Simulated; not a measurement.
# Cs3Rb: the cost of one run

Program: an electronic-structure code. Level of theory: DFT PBE, scalar-relativistic, plane waves, PAW. These are calculated values, not measurements.

1 further run of the same task is left out (it didn't finish).

## 1. The starting structure

Symmetry: P6_3/mmc, No. 194, hexagonal system. The conventional cell has a = 10.959 Å, b = 10.959 Å, c = 8.894 Å, α = 90.00°, β = 90.00°, γ = 120.00°.

Coordinates:

```
Cs Rb
1.0
    10.95935    0.00000    0.00000
    -5.47967    9.49107    0.00000
     0.00000    0.00000    8.89407
Cs Rb
6 2
Direct
  0.16805 0.33611 0.25000
  0.66389 0.83195 0.25000
  0.16805 0.83195 0.25000
  0.83195 0.66389 0.75000
  0.33611 0.16805 0.75000
  0.83195 0.16805 0.75000
  0.33333 0.66667 0.75000
  0.66667 0.33333 0.25000
```

This is candidate A: structure listed in a database for this formula (P6_3/mmc, No. 194).

(A quick probe on a coarse mesh, which set the mesh and smearing, is not shown.)

## 3. The relaxation (candidate A)

Input file input.yaml:

```yaml
crystal:
  lattice:
    - [10.9593458145, 0.0, 0.0]
    - [-5.4796729072, 9.4910718842, 0.0]
    - [0.0, 0.0, 8.89406929]
  atoms:
    - { symbol: Cs, position: [0.16805413, 0.33610827, 0.25] }
    - { symbol: Cs, position: [0.66389173, 0.83194586, 0.25] }
    - { symbol: Cs, position: [0.16805413, 0.83194586, 0.25] }
    - { symbol: Cs, position: [0.83194586, 0.66389173, 0.75] }
    - { symbol: Cs, position: [0.33610827, 0.16805413, 0.75] }
    - { symbol: Cs, position: [0.83194586, 0.16805413, 0.75] }
    - { symbol: Rb, position: [0.33333333, 0.66666667, 0.75] }
    - { symbol: Rb, position: [0.66666667, 0.33333333, 0.25] }
basis:
  ecutwfc: 420
kpoints:
  mp_grid: { grid: [6, 6, 4] }
hamiltonian:
  xc: pbe
scf:
  occupations: { method: gaussian, width: 0.1 }
output:
  forces: true
  stress: true
  eigenvalues: true
relax:
  adjacent_minimum: "off"
  f_tol: 0.01
  max_steps: 80
  cell: { stress_tol: 0.05 }
```

The run is started by

```
dft run input.yaml --threads 1 --pin off --max-ram 2560MiB --backend cpu --events-out ev --progress --plain --runs-dir out
```

Q: Estimate wall time and peak memory on 1 thread of Intel Xeon Platinum 8488C (Sapphire Rapids), shared host.

About 5 min, with a peak of 1.2 GiB.
